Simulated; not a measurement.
# MoPd (P-6m2): settings compared, part 2 of 2

The steps go on from the part before.

## (5) Projected density of states, PBEsol

input.yaml

```yaml
crystal:
  lattice:
    - [2.7938960766, 0.0, 0.0]
    - [-1.3969480383, 2.4195849779, 0.0]
    - [0.0, 0.0, 4.566371]
  atoms:
    - { symbol: Pd, position: [0.3333333333, 0.6666666667, 0.0] }
    - { symbol: Mo, position: [0.6666666667, 0.3333333333, 0.5] }
hamiltonian:
  xc: pbesol
  pseudopotentials: { kind: paw }
kpoints:
  mp_grid: { grid: [6, 6, 4] }
scf:
  occupations: { method: fermi_dirac, width: 0.05 }
  n_extra_bands: 6
output:
  forces: true
  stress: true
  eigenvalues: true
  dos: { projected: true, de: 0.05, nscf_kmesh: { grid: [9, 9, 6] } }
  write_density: true
  write_potential: true
  elf: true
  volumetric_format: npy
```

Potentials or basis: built-in PAW.

Launch:

```bash
$ dft run input.yaml --threads 2 --pin off --max-ram 5632MiB --backend cpu --events-out ev --progress --plain --runs-dir out
```

Output:

```text
Warning: RAYON_NUM_THREADS=2 ignored (pool sized by the plan → 2); use --threads N
scf.n_extra_bands = 6 over 16 filled bands (N_el = 32.0): the run solves 22 bands
Engine: dft, aarch64-unknown-linux-gnu
Pseudopotentials: kind: paw
Pseudopotential: Pd, paw, valence charge 18, recommended cutoff 420 eV (normal), Pd.paw
Pseudopotential: Mo, paw, valence charge 14, recommended cutoff 420 eV (normal), Mo.paw
Functional definition: PBEsol
  exchange = pbesol_x
  correlation = pbesol_c
Crystal: 2 atoms, lattice volume = 30.869 Å³
Basis set: ecut = 420 eV, 603 PW (Γ), exchange–correlation on 40×40×64 points (8 copies of the dense FFT grid, shifted against one another)
Bands: 22, of which v1, the nominal top of the filled ones, is band 16 counted from 1 (15 counted from 0)
Symmetry: 12 space group operations
Space group: P-6m2 (ITA 187), of the structure as read, at distance tolerance 3.1e-5 Å
k-points: 21 of 144 (time reversal used)
Non-local potential: Pd, projectors of the file, l = 0: 2, l = 1: 2, l = 2: 2, l = 3: 1
Non-local potential: Mo, projectors of the file, l = 0: 3, l = 1: 2, l = 2: 2, l = 3: 1
PAW form: soft (Blöchl's): semilocal exchange-correlation on the pseudo side does not see the compensation charge
PAW frozen core: Pd, regenerated for the run's functional, and the local potential with it (the file was generated under x = pbe(κ = 0.804, μ = 0.2195149727645171), c = pbe(β = 0.06672455060314922))
PAW frozen core: Mo, regenerated for the run's functional, and the local potential with it (the file was generated under x = pbe(κ = 0.804, μ = 0.2195149727645171), c = pbe(β = 0.06672455060314922))
[... 18 lines left out ...]
Harris-Foulkes:  -11803.997830 eV  (|F-HF|=2.55e-10)
Internal energy: -11803.970539 eV  (E = F + TS)
E sigma→0 (E₀):  -11803.984184 eV
Entropy (-TS):   -0.027292 eV (-13.646 meV/atom)
Fermi energy:    20.263649 eV
--- Per-component energies (eV) ---
  E_band       = -208.212928
  E_kinetic    = 952.064595
  E_local      = -2670.128782  (includes V_loc(G=0)·N_el)
  E_nonlocal   = 362.612082
  E_hartree    = 1029.906990
  E_xc         = -349.694022
  E_vxc        = -439.132295  (∫ρ·V_xc dr)
  E_paw        = -6827.699132  (= ΣΔE_a)
  E_vpaw       = -473.443579  (= ΣTr[D̂ρ^β])
  E_aug_tail   = 0.000258  (compensation charges beyond the density's cutoff)
  E_ewald      = -4301.544350
  E_core_change = 0.511823  (= ΣΔE_core)
  E_smearing   = -0.027292  (= −TS)
  E_closure    = -0.000000  (closes the sum)
  Σ components = -11803.997830   (vs F -11803.997830, Δ=0.00e0)
--- Forces (eV/Å), atoms counted from 1 ---
  atom   1  Pd     0.00000000     0.00000000     0.00000000
  atom   2  Mo     0.00000000    -0.00000000     0.00000000
  max |Σ_I F_I| component: 1.39e-17 eV/Å
--- Stress (GPa, compression-positive) ---
      -12.051009      -0.000000       0.000000
        0.000000     -12.051009       0.000000
        0.000000       0.000000      -6.392207
  P = ⅓ Tr σ = -10.1647 GPa (-101.647 kbar)
--- Band table (eV; the first three rows and the last of 21) ---
  k-point 0: bands = ["-64.6713", "-40.7820", "-30.5404", "-30.1924", "-30.1924", "-14.9312", "-14.2227", "-14.2227", "12.7002", "14.5772", "16.9462", "16.9462", "17.7474", "17.9764", "17.9764", "19.6097", "19.6097", "20.8853", "22.4512", "22.4512", "28.8327", "34.0430"]
  k-point 1: bands = ["-64.6713", "-40.7828", "-30.5371", "-30.1924", "-30.1924", "-14.9430", "-14.2229", "-14.2229", "13.2723", "14.7065", "16.8899", "16.8899", "17.3914", "17.8745", "17.8745", "19.4692", "19.8546", "19.8546", "22.4476", "22.4476", "30.9034", "33.6578"]
  k-point 2: bands = ["-64.6713", "-40.7836", "-30.5337", "-30.1923", "-30.1923", "-14.9547", "-14.2231", "-14.2231", "14.1916", "14.8233", "16.6461", "16.8497", "16.8497", "17.7600", "17.7600", "18.3761", "20.1284", "20.1284", "22.4068", "22.4068", "32.9442", "33.5953"]
  k-point 20: bands = ["-64.6381", "-40.5884", "-30.4984", "-30.3821", "-30.3791", "-14.9993", "-14.9988", "-14.7470", "15.6902", "15.8474", "16.1254", "16.3186", "16.7608", "18.7664", "19.1131", "19.6245", "20.4184", "22.3028", "26.3807", "28.9401", "29.0123", "29.9527"]
```

dos.tsv:

```text
# E-E_F[eV]	g_bin_mean(E)[states/eV]	N(E)
# format = dft-dos/2
# fermi_ev = 20.130720
# fermi_mp_grid = 9 9 6
# fermi_mp_shift = 0 0 0
# nscf_kmesh_grid = 9 9 6
# nscf_kmesh_shift = 0 0 0
# tetrahedron_fermi_ev = 20.184159
# g_bin_mean(E): the states in a bin one row spacing wide, centred on E, divided by that spacing. States that the method places at a single energy (under output.dos.method: tetrahedron, those of a tetrahedron whose four corners have one energy) are counted whole in the row whose bin holds that energy (on the edge of two bins, in the lower row). The sum of g_bin_mean over a run of rows, times the row spacing, is the number of states from half a spacing under the first of them to half a spacing over the last (a plain sum, not the trapezoid rule).
-85.302043	0.000000e0	0.000000e0
-85.252043	0.000000e0	0.000000e0
-85.202043	0.000000e0	0.000000e0
-85.152043	0.000000e0	0.000000e0
-85.102043	0.000000e0	0.000000e0
-85.052043	0.000000e0	0.000000e0
[... 2012 lines left out ...]
15.597957	0.000000e0	4.400000e1
15.647957	0.000000e0	4.400000e1
```

rho_z.tsv:

```text
# z_ang	rho[e/angstrom^3]
# format = dft-planar-average/11
# lattice	2.793896077	0.000000000	0.000000000
# lattice	-1.396948038	2.419584978	0.000000000
# lattice	0.000000000	0.000000000	4.566371000
# sites	2
# site	46	0.000000000	1.613056652	0.000000000
# site	42	1.396948038	0.806528326	2.283185500
0.000000	2.501925e0
0.142699	2.370890e0
0.285398	2.000861e0
0.428097	1.477936e0
0.570796	9.562112e-1
0.713495	5.811654e-1
[... 24 lines left out ...]
4.280973	2.000861e0
4.423672	2.370890e0
```

Wall time 3 s (2 threads of Arm Neoverse V1, shared host); peak memory 0.3 GiB.

Results:

```
Free energy                          : -11803.9978 eV
Pressure                             : -10.2 GPa
Band gap on the k mesh               : none (metal or under the smearing width)
Density of states at the Fermi level : 1.85 states/eV per cell
```

States per cell in windows of 1 eV (zero at the Fermi level; states under -8 eV left out):
```csv
from (eV),total,Pd 4d,Mo 4d,Mo 5s,Mo 4p,Pd 4s
-8.0,0.01,0.00,0.00,0.01,0.00,0.00
-7.0,0.16,0.01,0.01,0.12,0.00,0.01
-6.0,1.55,0.85,0.34,0.27,0.01,0.02
-5.0,3.74,2.57,0.90,0.18,0.02,0.01
-4.0,2.78,1.94,0.68,0.07,0.01,0.00
-3.0,3.17,2.20,0.82,0.08,0.01,0.00
-2.0,2.44,0.96,1.30,0.09,0.01,0.00
-1.0,1.99,0.60,1.14,0.13,0.01,0.00
0.0,1.83,0.37,1.24,0.12,0.00,0.00
1.0,1.99,0.29,1.52,0.08,0.00,0.00
2.0,1.44,0.11,1.04,0.05,0.00,0.00
3.0,0.75,0.02,0.40,0.05,0.00,0.00
4.0,0.80,0.02,0.30,0.08,0.00,0.00
5.0,0.49,0.01,0.08,0.06,0.00,0.00
6.0,0.53,0.00,0.06,0.06,0.00,0.00
7.0,0.31,0.00,0.02,0.03,0.00,0.00
```

Caveat: the k mesh is coarse (spacing up to 0.43 Å⁻¹), so the values aren't converged; the PAW data sets come from PBE, with cores solved anew for the run's functional, which leaves a small shift of forces and pressure.

## (6) The runs side by side

| task | level | spin | k mesh | points for each segment of the path | mesh quality | gap on the mesh (eV) | pressure (GPa) |
| --- | --- | --- | --- | --- | --- | --- | --- |
| band structure | PBEsol | off | 11 × 11 × 6 | 14 | not flagged | none | -10.5 |
| band structure | PBEsol | SOC, no magnetisation | 11 × 11 × 6 | 14 | not flagged | none | -10.4 |
| projected density of states | LDA | off | 6 × 6 × 4 | - | coarse | none | -15.2 |
| projected density of states | PBEsol | off | 6 × 6 × 4 | - | coarse | none | -10.2 |

Alike in all rows: potentials or basis built-in PAW; cell as given; cutoff (eV) 420; smearing fermi-dirac 0.05 eV.

Caveats: some runs use coarse meshes; the PAW data sets come from PBE, with cores solved anew for the run's functional, which leaves a small shift of forces and pressure.

Total energies depend on the potentials used, so only differences within one code and one set of settings carry meaning.
